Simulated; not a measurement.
# WC: response to strain, part 2 of 2

Aim: deform WC (equal xx and yy strain of -1 %) and compute stress, forces and field gradients with LAPW, PAW and all-electron datasets made for the crystal.

DFT PBEsol; a database cell (COD). «Crystal datasets» are all-electron PAW datasets made for this crystal. Earlier steps stand in the parts before.

### 5 Datasets made for this crystal

Contents of input.yaml:

```yaml
crystal:
  lattice:
    - [2.8714964216, 0.0, 0.0]
    - [-1.4357482108, 2.486788848, 0.0]
    - [0.0, 0.0, 2.829]
  atoms:
    - { symbol: W, position: [0.0, 0.0, 0.0] }
    - { symbol: C, position: [0.6666666667, 0.3333333333, 0.5] }
kpoints:
  mp_grid: { grid: [13, 13, 12] }
scf:
  occupations: { method: fermi_dirac, width: 0.05 }
hamiltonian:
  xc: pbesol
  pseudopotentials: { kind: all_electron, datasets: crystal }
output:
  forces: true
  stress: true
  eigenvalues: true
  efg: { contact_densities: true }
```

Launch:

```sh
$ dft run input.yaml --threads 1 --pin off --max-ram 3072MiB --backend cpu --events-out ev --progress --plain --runs-dir out
```

The program printed:

```text
hamiltonian.pseudopotentials.datasets: crystal makes datasets for this crystal and solves the spheres of its atoms anew in each pass: cutoff 340.0 eV, the density's 1360.0 eV; for an error of 0.50 meV an atom under PBE, 1.0 meV for the cell; an energy difference from a run of another recipe may be off by several times the error for the cell, under r2SCAN by more, where some 0.1 meV an atom stays at smaller errors; C in spheres of 0.953 Å, 4 of its electrons in bands; W in spheres of 1.222 Å, 14 of its electrons in bands, 14 on its site; only band paths and densities of states list, in semicore columns, the levels of the semicore shells that are solved separately: 4f of W
band count auto-derived: 15 (N_el = 18.0; filled up to band 9; 13 by the electrons, moments and atoms)
W: output.efg is read without spin–orbit coupling, which moves field gradients at and beside such atoms by some per cent and up to a factor of two; PAW files take it under magnetization.noncollinear and magnetization.spin_orbit
Engine: dft
Pseudopotentials: kind: all_electron
Pseudopotential: W, paw, valence charge 28, recommended cutoff 340 eV (normal), Koelling and Harmon's equation, gaussian nucleus
Pseudopotential: C, paw, valence charge 4, recommended cutoff 340 eV (normal), Koelling and Harmon's equation, gaussian nucleus
Functional definition: PBEsol
  exchange = pbesol_x
  correlation = pbesol_c
Crystal: 2 atoms, lattice volume = 20.201 Å³
Basis set: ecut = 340 eV, 315 PW (Γ), exchange–correlation on 36×36×36 points (8 copies of the dense FFT grid, shifted against one another)
Bands: 15, of which v1, the nominal top of the filled ones, is band 9 counted from 1 (8 counted from 0)
Symmetry: 12 space group operations
Space group: P-6m2 (ITA 187), of the structure as read, at distance tolerance 2.7e-5 Å
k-points: 147 of 2028 (time reversal used)
Non-local potential: W, projectors of the file, l = 0: 2, l = 1: 2, l = 2: 1
Non-local potential: C, projectors of the file, l = 0: 1, l = 1: 1
PAW form: soft (Blöchl's): semilocal exchange-correlation on the pseudo side does not see the compensation charge
PAW one-centre angular grid: W, 590 points (default); XC on its mesh's 1783 points in the sphere
PAW one-centre angular grid: C, 110 points (default); XC on its mesh's 1953 points in the sphere
Initial density: superposition of atomic densities (neutral atoms: chi_scale 0, normalization atom)
Initial wavefunctions: pseudopotential atomic-orbital guess
Functional: x = pbesol(κ = 0.804, μ = 0.12345679012345678), c = pbesol(β = 0.046)
iter 1 solved again at ethr=6.25e-2 eV; its pass at ethr=1.00e-1 eV (dr2=1.13e1 eV) is discarded
SCF iter   1: F=—  HF=-440109.707072 eV  |F-HF|=—  |Δ(HF+E_count)|=         —  Δρ=2.00e-1  dr2=1.09e1  ethr=6.25e-2  ⟨swp⟩=2.0  Hψ=11436  notcnv=0
preconditioner: auto → none  [insulator: Δε(μ)=0.164 eV  Ē_g=13.859 eV  σ=0.050 eV  W_gap=0.51  n_scr=8 (ndim 8)  ℏωp=26.1 eV  f_vac=0.000  D(μ)=0.10/eV (n_scr^D=0)  ε∞_Penn≈4.6]
SCF iter   2: F=—  HF=-440108.163125 eV  |F-HF|=—  |Δ(HF+E_count)|=    1.54e0  Δρ=1.39e-1  dr2=4.75e0  ethr=6.06e-2  ⟨swp⟩=3.2  Hψ=5772  notcnv=0
iter 3 solved again at ethr=5.07e-4 eV; its pass at ethr=2.64e-2 eV (dr2=9.12e-2 eV) is discarded
SCF iter   3: F=—  HF=-440107.063887 eV  |F-HF|=—  |Δ(HF+E_count)|=    1.10e0  Δρ=2.64e-2  dr2=9.30e-2  ethr=5.07e-4  ⟨swp⟩=2.3  Hψ=9132  notcnv=0  defer=7
SCF iter   4: F=—  HF=-440107.071189 eV  |F-HF|=—  |Δ(HF+E_count)|=   7.30e-3  Δρ=9.13e-3  dr2=2.19e-2  ethr=5.07e-4  ⟨swp⟩=3.0  Hψ=5113  notcnv=0
SCF iter   5: F=—  HF=-440107.066202 eV  |F-HF|=—  |Δ(HF+E_count)|=   4.99e-3  Δρ=3.72e-3  dr2=3.39e-3  ethr=1.21e-4  ⟨swp⟩=2.0  Hψ=5475  notcnv=0
SCF iter   6: F=—  HF=-440107.066302 eV  |F-HF|=—  |Δ(HF+E_count)|=   1.00e-4  Δρ=4.58e-4  dr2=4.47e-5  ethr=1.89e-5  ⟨swp⟩=2.9  Hψ=3886  notcnv=0
SCF iter   7: F=—  HF=-440107.066310 eV  |F-HF|=—  |Δ(HF+E_count)|=   7.86e-6  Δρ=2.17e-4  dr2=1.17e-5  ethr=2.49e-7  ⟨swp⟩=3.0  Hψ=5007  notcnv=0
SCF iter   8: F=—  HF=-440107.066308 eV  |F-HF|=—  |Δ(HF+E_count)|=   1.90e-6  Δρ=6.70e-5  dr2=1.24e-6  ethr=6.50e-8  ⟨swp⟩=2.0  Hψ=3539  notcnv=0
SCF iter   9: F=—  HF=-440107.066308 eV  |F-HF|=—  |Δ(HF+E_count)|=   2.69e-7  Δρ=1.80e-5  dr2=7.45e-8  ethr=6.86e-9  ⟨swp⟩=2.0  Hψ=3543  notcnv=0
SCF iter  10: F=-440107.066308 eV  HF=-440107.066308 eV  |F-HF|=7.57e-10  |Δ(HF+E_count)|=   2.14e-8  Δρ=2.14e-6  dr2=8.69e-10  ethr=4.14e-10  ⟨swp⟩=3.0  Hψ=3820  notcnv=0
SCF 1 converged in 10 iterations: F = -440107.066309 eV  dr2 = 8.69e-10
  Residual-converged pass: ⟨swp⟩=2.9  Hψ=3801  notcnv=0  max |occ|·‖R‖ = 5.3e-6 eV (tolerance 5.3e-6 eV)  dr2=8.68e-10  dr2_onsite=5.30e-10  max |Δocc| = 1.9e-10
SCF converged after 10 iterations
Free energy (F): -440107.066309 eV
Harris-Foulkes:  -440107.066309 eV  (|F-HF|=7.57e-10)
Internal energy: -440107.063496 eV  (E = F + TS)
E sigma→0 (E₀):  -440107.064902 eV
Entropy (-TS):   -0.002814 eV (-1.407 meV/atom)
Past the cutoff: the bands carry plane waves up to 1.75 times it, of which those up to 1.5 times it add -0.000272 eV an atom, each by itself; the spheres take 0.000168 eV an atom off the energy for waves past 1.75 times it
By the cutoff:   a pressure is off by up to 0.007 GPa (1.2 times the spheres' own share and the shells' term, over an atom's volume, and 0.004 GPa: a bound that held against runs at twice the plane waves)
Past the cutoffs: a stress includes 0.0038 GPa for waves and charges beyond them, in addition to the slope of what the spheres take
In the spheres:  the bands' charges fall short by 2.2e-7 e at most (sound up to 1e-3), those of shells solved beside the bands by 4.9e-8 e (sound up to 5e-4)
Fermi energy:    26.315716 eV
--- Per-component energies (eV) ---
  The terms above E_closure are by the made datasets' own strengths, without shells solved beside the bands.
--- Forces (eV/Å), atoms counted from 1 ---
  atom   1  W     -0.00000000     0.00000000     0.00000000
  atom   2  C      0.00000000     0.00000000     0.00000000
  max |Σ_I F_I| component: 1.48e-16 eV/Å
--- Stress (GPa, compression-positive) ---
        9.609416      -0.000000       0.000000
       -0.000000       9.609416       0.000000
        0.000000       0.000000       2.716465
  P = ⅓ Tr σ = 7.3118 GPa (73.118 kbar)
  It holds what live shells' own plane waves past their cutoff add
--- PAW observables at the nuclei: V_zz in 10²¹ V/m², potentials from the cell's mean, atoms counted from 1 ---
  atom   1  W  V_zz =   -12.377993   η = 0.0000   by run symmetry: allowed
            electrostatic potential = -14816.284547 V   contact ρ = 8806434.370250 e/Å³
  atom   2  C  V_zz =    +0.089659   η = 0.0000   by run symmetry: allowed
            electrostatic potential = -431.672526 V   contact ρ = 861.169104 e/Å³
--- Band table (eV; the first three rows and the last of 147) ---
  k-point 0: bands = ["-47.5313", "-11.5736", "-11.4235", "-11.4235", "11.6761", "21.8008", "22.9184", "22.9184", "26.3259", "29.6327", "29.6327", "32.0486", "32.0486"]
  k-point 1: bands = ["-47.5284", "-11.6288", "-11.4188", "-11.4188", "11.8514", "21.7149", "22.9968", "22.9968", "26.3139", "29.0443", "29.0443", "32.3918", "32.3918"]
  k-point 2: bands = ["-47.5205", "-11.7772", "-11.4059", "-11.4059", "12.3553", "21.3315", "23.2218", "23.2218", "26.5057", "27.9740", "27.9740", "32.6656", "32.6656"]
  k-point 146: bands = ["-47.4123", "-12.1346", "-12.0320", "-11.8888", "15.2409", "18.9495", "20.7782", "24.6528", "25.5509", "30.9589", "33.0131", "33.9205", "35.7015"]
```

Wall time 33 s (1 thread of Arm Neoverse V2, shared host); peak memory 0.86 GiB.

This run gives: pressure 7.31 GPa; no gap; Vzz W1 -12.38 (η = 0.00), C2 0.09 (η = 0.00) (10²¹ V/m²).

### 6 Side by side

Stress (GPa, compression positive):

```csv
method,xx,yy,zz,yz,xz,xy
LAPW,9.61,9.61,2.72,0.00,0.00,0.00
PAW,9.59,9.59,2.71,0.00,0.00,0.00
crystal datasets,9.61,9.61,2.72,0.00,0.00,0.00
```

| method | pressure (GPa) | Vzz W1 (10²¹ V/m²) | Vzz C2 (10²¹ V/m²) | SCF cycles, all passes |
| --- | --- | --- | --- | --- |
| LAPW | 7.31 | – | – | 8 |
| PAW | 7.30 | -13.01 | 0.12 | 6 |
| crystal datasets | 7.31 | -12.38 | 0.09 | 10 |

### 7 Results

The summary covers parts 1 to 2.

| quantity | value |
| --- | --- |
| pressure | LAPW 7.31, PAW 7.30, crystal datasets 7.31 GPa |
| largest shear or deviatoric stress (LAPW) | 4.59 GPa |

What this shows: The largest part of the stress beyond the pressure is 4.59 GPa in size, in the zz component; the atoms are carried along and not relaxed. No run of the undeformed cell stands beside it, so the pressure holds what the given cell had before the change. PAW: stress within 0.03 GPa of LAPW. Crystal datasets: stress within 0.01 GPa of LAPW. Spin-orbit coupling is left out, though the cell holds W; in elements this heavy it can shift bands and gaps by tenths of an eV.
